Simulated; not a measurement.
# GeH₆NSi radical: single points with varied inputs, part 2 of 2

Gaussian basis; the settings change from run to run. The steps go on from the part before.

## (6) CAM-B3LYP/def2-SVPD

This run has charge +1, multiplicity 1.

Input file in.yaml:

```yaml
crystal:
  periodic: [false, false, false]
  atoms:
    - {symbol: Si, position_ang: [-0.680208, 1.066915, -0.955276]}
    - {symbol: N, position_ang: [0.530320, 0.621469, 0.199470]}
    - {symbol: Ge, position_ang: [0.768251, -1.036351, 0.976156]}
    - {symbol: H, position_ang: [-1.318309, -0.070398, -1.681049]}
    - {symbol: H, position_ang: [-0.086888, 1.998435, -1.949356]}
    - {symbol: H, position_ang: [-1.731158, 1.778781, -0.172441]}
    - {symbol: H, position_ang: [2.099761, -1.563421, 0.416098]}
    - {symbol: H, position_ang: [-0.368312, -2.029681, 0.657866]}
    - {symbol: H, position_ang: [0.875042, -0.811948, 2.491430]}
basis:
  gaussian: {orbitals: def2-SVPD}
total_charge: 1
hamiltonian: {xc: {name: CAM-B3LYP}}
```

Run with:

```sh
dft run in.yaml --threads 4 --pin off --events-out ev --progress --plain --max-ram 10444MiB
```

Standard output (excerpt; [...] marks lines left out):

```text
Functional definition: CAM-B3LYP
  name "CAM-B3LYP"
  cite "Yanai, Tew & Handy, Chem. Phys. Lett. 393, 51 (2004) doi:10.1016/j.cplett.2004.06.011"
  cite "Iikura, Tsuneda, Yanai & Hirao, J. Chem. Phys. 115, 3540 (2001) doi:10.1063/1.1383587"
  cite "Becke, Phys. Rev. A 38, 3098 (1988) doi:10.1103/PhysRevA.38.3098"
  cite "Lee, Yang & Parr, Phys. Rev. B 37, 785 (1988) doi:10.1103/PhysRevB.37.785"
  cite "Vosko, Wilk & Nusair, Can. J. Phys. 58, 1200 (1980) doi:10.1139/p80-159"
[...]
  # Exact exchange under (alpha + beta erf(omega r))/r, Becke's under what is left of 1/r.
[...]
1230 factors; their error is unknown
498 factors; integrals over basis functions are off by at most 6.9e-6 eV
[...]
mean field -65963.44017286 eV, -2424.1117147269 hartree, gradient 4.2e-5 eV, S^2 0.000000; 2 other end points of the search recorded, 0 dependent functions left out
reference -65963.44031188 eV, -2424.1117198360 hartree; 29, 29 occupied and 101, 101 virtual orbitals, 1230 factors
Total energy: -65963.44031188 eV, -2424.1117198360 hartree
```

It took 2.7 s on 4 threads of Intel Xeon Platinum 8175M at 2.50GHz, shared host; peak memory 0.32 GiB.

## (7) B3LYP5/pcseg-2

This run has a point charge of 0.50 e beside it.

in.yaml, as its differences from that of step 6:

```diff
@@ -13,4 +13,5 @@
 basis:
-  gaussian: {orbitals: def2-SVPD}
-total_charge: 1
-hamiltonian: {xc: {name: CAM-B3LYP}}
+  gaussian: {orbitals: pcseg-2, point_charges: [{charge: 0.50, position_ang: [5.080, -0.616, -0.729]}]}
+magnetization: {spin_polarized: true, initial_magnetization: 1}
+hamiltonian: {xc: {name: B3LYP5}}
+output: {forces: true}
```

The command is unchanged.

Standard output (excerpt; [...] marks lines left out):

```text
Functional definition: B3LYP5
  name "B3LYP5"
  cite "Stephens, Devlin, Chabalowski & Frisch, J. Phys. Chem. 98, 11623 (1994) doi:10.1021/j100096a001"
  cite "Becke, Phys. Rev. A 38, 3098 (1988) doi:10.1103/PhysRevA.38.3098"
  cite "Lee, Yang & Parr, Phys. Rev. B 37, 785 (1988) doi:10.1103/PhysRevB.37.785"
  cite "Vosko, Wilk & Nusair, Can. J. Phys. 58, 1200 (1980) doi:10.1139/p80-159"
[...]
1127 factors; their error is unknown
[...]
mean field -65980.23500898 eV, -2424.7289135703 hartree, gradient 3.3e-5 eV, S^2 0.754820; 2 other end points of the search recorded, 0 dependent functions left out
[...]
reference -65980.23534264 eV, -2424.7289258321 hartree; 30, 29 occupied and 161, 162 virtual orbitals, 1127 factors
Total energy: -65980.23534264 eV, -2424.7289258321 hartree
Atom 0 at    -0.680208     1.066915    -0.955276 Å, force    -0.275216     0.168515    -0.163262 eV/Å
Atom 1 at     0.530320     0.621469     0.199470 Å, force     0.173788     0.055982    -0.104472 eV/Å
Atom 2 at     0.768251    -1.036351     0.976156 Å, force    -0.291289    -0.124547     0.260721 eV/Å
Atom 3 at    -1.318309    -0.070398    -1.681049 Å, force     0.075475     0.057319     0.062284 eV/Å
Atom 4 at    -0.086888     1.998435    -1.949356 Å, force    -0.009679    -0.056835     0.060623 eV/Å
Atom 5 at    -1.731158     1.778781    -0.172441 Å, force     0.067688    -0.034958    -0.040787 eV/Å
Atom 6 at     2.099761    -1.563421     0.416098 Å, force     0.140052    -0.033315    -0.048257 eV/Å
Atom 7 at    -0.368312    -2.029681     0.657866 Å, force     0.082504    -0.022525    -0.018677 eV/Å
Atom 8 at     0.875042    -0.811948     2.491430 Å, force     0.066367    -0.021718    -0.021375 eV/Å
Dipole moment:    -0.253145    -0.166976     0.026047 e Å
```

Run time: 5.5 s. Hardware: 4 threads of Intel Xeon Platinum 8175M at 2.50GHz, shared host; peak memory 0.6 GiB.

Largest force 0.410 eV/Å, dipole 1.46 D, ⟨S²⟩ 0.755.

## (8) RPBE/def2-TZVPP

Options: D3(BJ) dispersion.

in.yaml, as its differences from that of step 7:

```diff
@@ -13,5 +13,4 @@
 basis:
-  gaussian: {orbitals: pcseg-2, point_charges: [{charge: 0.50, position_ang: [5.080, -0.616, -0.729]}]}
+  gaussian: {orbitals: def2-TZVPP}
 magnetization: {spin_polarized: true, initial_magnetization: 1}
-hamiltonian: {xc: {name: B3LYP5}}
-output: {forces: true}
+hamiltonian: {xc: {name: RPBE}, dispersion: d3bj}
```

Same command.

Standard output:

```text
Functional definition: RPBE
  name "RPBE"
  cite "Hammer, Hansen & Nørskov, Phys. Rev. B 59, 7413 (1999) doi:10.1103/PhysRevB.59.7413"
  cite "Perdew, Burke & Ernzerhof, Phys. Rev. Lett. 77, 3865 (1996) doi:10.1103/PhysRevLett.77.3865"
  parameter kappa = 0.804
  parameter beta = 0.06672455060314922
  exchange = rpbe_x(kappa = kappa, mu = beta*pi^2/3)
  correlation = pbe_c(beta = beta)
1155 factors; their error is unknown
mean field evaluation 1: about -65969.5222 eV, gradient 5.0e1 eV
mean field evaluation 2: about -65859.6300 eV, gradient 1.1e2 eV
mean field evaluation 4: about -65979.0067 eV, gradient 1.1e1 eV
mean field evaluation 8: about -65979.4793 eV, gradient 2.3e-1 eV
mean field evaluation 16: about -65979.4504 eV, gradient 9.2e-4 eV
mean field evaluation 32: about -65979.2710 eV, gradient 1.3e0 eV
mean field -65979.45035771 eV, -2424.7000781683 hartree, gradient 2.0e-5 eV, S^2 0.753822; 3 other end points of the search recorded, 0 dependent functions left out
reference -65979.45040189 eV, -2424.7000797918 hartree; 30, 29 occupied and 175, 176 virtual orbitals, 1155 factors
Total energy: -65980.54020619 eV, -2424.7401293611 hartree
```

Run time: 3.7 s. Hardware: 4 threads of Intel Xeon Platinum 8175M at 2.50GHz, shared host; peak memory 0.31 GiB.

⟨S²⟩ 0.754.

## (9) PBE0-DH/aug-pcseg-2

This run has finite nuclei.

in.yaml, as its differences from that of step 8:

```diff
@@ -13,4 +13,5 @@
 basis:
-  gaussian: {orbitals: def2-TZVPP}
+  gaussian: {orbitals: aug-pcseg-2, nuclear_model: gaussian}
 magnetization: {spin_polarized: true, initial_magnetization: 1}
-hamiltonian: {xc: {name: RPBE}, dispersion: d3bj}
+hamiltonian: {xc: {name: PBE0-DH}}
+output: {forces: true}
```

Launched as before.

Standard output (excerpt; [...] marks lines left out):

```text
Functional definition: PBE0-DH
  name "PBE0-DH"
  cite "Brémond & Adamo, J. Chem. Phys. 135, 024106 (2011) doi:10.1063/1.3604569"
  cite "Perdew, Burke & Ernzerhof, Phys. Rev. Lett. 77, 3865 (1996) doi:10.1103/PhysRevLett.77.3865"
[...]
1781 factors; integrals over basis functions are off by at most 7.9e-4 eV
[...]
mean field -65965.53560342 eV, -2424.1887203796 hartree, gradient 5.2e-6 eV, S^2 0.756966; 2 other end points of the search recorded, 0 dependent functions left out
15 core orbitals not correlated: weight in the atoms' cores, before any rotation towards them, 1.000 or more for the frozen orbitals, at most 0.000 for the correlated occupied ones
reference -65965.53563405 eV, -2424.1887215055 hartree; 15, 14 occupied and 263, 264 virtual orbitals, 1781 factors
second order -17.14540225 eV of doubles, -0.00000000 eV of singles
[...]
Total energy: -65967.67880933 eV, -2424.2674817444 hartree
Atom 0 at    -0.680208     1.066915    -0.955276 Å, force    -0.075516     0.098454    -0.029871 eV/Å
Atom 1 at     0.530320     0.621469     0.199470 Å, force    -0.047033    -0.152715     0.000080 eV/Å
Atom 2 at     0.768251    -1.036351     0.976156 Å, force     0.061816    -0.005008     0.031216 eV/Å
Atom 3 at    -1.318309    -0.070398    -1.681049 Å, force     0.071492     0.077136     0.063066 eV/Å
Atom 4 at    -0.086888     1.998435    -1.949356 Å, force    -0.041929    -0.088955     0.076771 eV/Å
Atom 5 at    -1.731158     1.778781    -0.172441 Å, force     0.088962    -0.068622    -0.064142 eV/Å
Atom 6 at     2.099761    -1.563421     0.416098 Å, force    -0.137923     0.051617     0.047947 eV/Å
Atom 7 at    -0.368312    -2.029681     0.657866 Å, force     0.102367     0.110209     0.026493 eV/Å
Atom 8 at     0.875042    -0.811948     2.491430 Å, force    -0.022236    -0.022117    -0.151560 eV/Å
Dipole moment:    -0.059731    -0.208917     0.013142 e Å
```

Run time: 45 s. Hardware: 4 threads of Intel Xeon Platinum 8175M at 2.50GHz, shared host; peak memory 1.6 GiB.

Largest force 0.160 eV/Å, dipole 1.05 D, ⟨S²⟩ 0.757.

## (10) SVWN5/def2-TZVPD

This run has charge +1, multiplicity 1.

in.yaml, as its differences from that of step 9:

```diff
@@ -13,5 +13,4 @@
 basis:
-  gaussian: {orbitals: aug-pcseg-2, nuclear_model: gaussian}
-magnetization: {spin_polarized: true, initial_magnetization: 1}
-hamiltonian: {xc: {name: PBE0-DH}}
-output: {forces: true}
+  gaussian: {orbitals: def2-TZVPD}
+total_charge: 1
+hamiltonian: {xc: {name: SVWN5}}
```

Launched as before.

Standard output:

```text
Functional definition: SVWN5
  name "SVWN5"
  cite "Dirac, Proc. Camb. Phil. Soc. 26, 376 (1930) doi:10.1017/S0305004100016108"
  cite "Slater, Phys. Rev. 81, 385 (1951) doi:10.1103/PhysRev.81.385"
  cite "Vosko, Wilk & Nusair, Can. J. Phys. 58, 1200 (1980) doi:10.1139/p80-159"
  exchange = slater_x
  correlation = vwn5_c
1133 factors; their error is unknown
mean field evaluation 1: about -65806.0571 eV, gradient 1.2e2 eV
mean field evaluation 2: about -65533.3019 eV, gradient 2.1e2 eV
mean field evaluation 4: about -65832.6833 eV, gradient 4.7e1 eV
mean field evaluation 8: about -65840.5882 eV, gradient 1.5e1 eV
mean field evaluation 16: about -65839.9733 eV, gradient 1.4e1 eV
mean field evaluation 32: about -65838.0580 eV, gradient 9.6e0 eV
mean field -65842.29512052 eV, -2419.6597161684 hartree, gradient 4.5e-5 eV, S^2 0.000000; 4 other end points of the search recorded, 0 dependent functions left out
reference -65842.29516157 eV, -2419.6597176769 hartree; 29, 29 occupied and 159, 159 virtual orbitals, 1133 factors
Total energy: -65842.29516157 eV, -2419.6597176769 hartree
```

Run time: 1.7 s. Hardware: 4 threads of Intel Xeon Platinum 8175M at 2.50GHz, shared host; peak memory 0.27 GiB.

## (11) The runs in one table

```tsv
level	charge	multiplicity	geometry	functions	energy (eV)	time
PBEsol/aug-cc-pVTZ	0	2	relaxed	293	-65907.215	9 s
LC-wPBE/def2-TZVP	0	2	shaken	152	-65970.668	8 s
SVWN5/cc-pVTZ	0	2	relaxed	191	-65852.992	2.2 s
B97/STO-3G	0	4	relaxed	38	-65208.546	8.5 s
CAM-B3LYP/def2-SVPD	1	1	relaxed	130	-65963.440	2.7 s
B3LYP5/pcseg-2	0	2	relaxed, point charge	191	-65980.235	5.5 s
RPBE/def2-TZVPP	0	2	relaxed	205	-65980.540	3.7 s
PBE0-DH/aug-pcseg-2	0	2	relaxed	293	-65967.679	45 s
SVWN5/def2-TZVPD	1	1	relaxed	188	-65842.295	1.7 s
```

## (12) Outcome

The summary covers parts 1 to 2.

| quantity | value |
| --- | --- |
| runs | 9 |
| quickest | SVWN5/def2-TZVPD, 1.7 s |
| slowest | PBE0-DH/aug-pcseg-2, 45 s |
| spread of total energies, same state and geometry | 127.5 eV |
| dipole, same state and geometry | 0.96 to 1.05 D |

In words: PBE0-DH/aug-pcseg-2 took 26 times as long as SVWN5/def2-TZVPD. The jobs differ in tasks and options as well as level. Total energies at one charge and spin differ by 128 eV between levels, so only differences within one level mean anything. At the PBE0-D4/def2-TZVP geometry and in the same state, runs without warnings or point charges leave forces up to 0.69 eV/Å (SVWN5/cc-pVTZ), against 5.2 eV/Å where the atoms were moved. At that geometry and state the dipole changes by 9 % between the lowest and highest value.
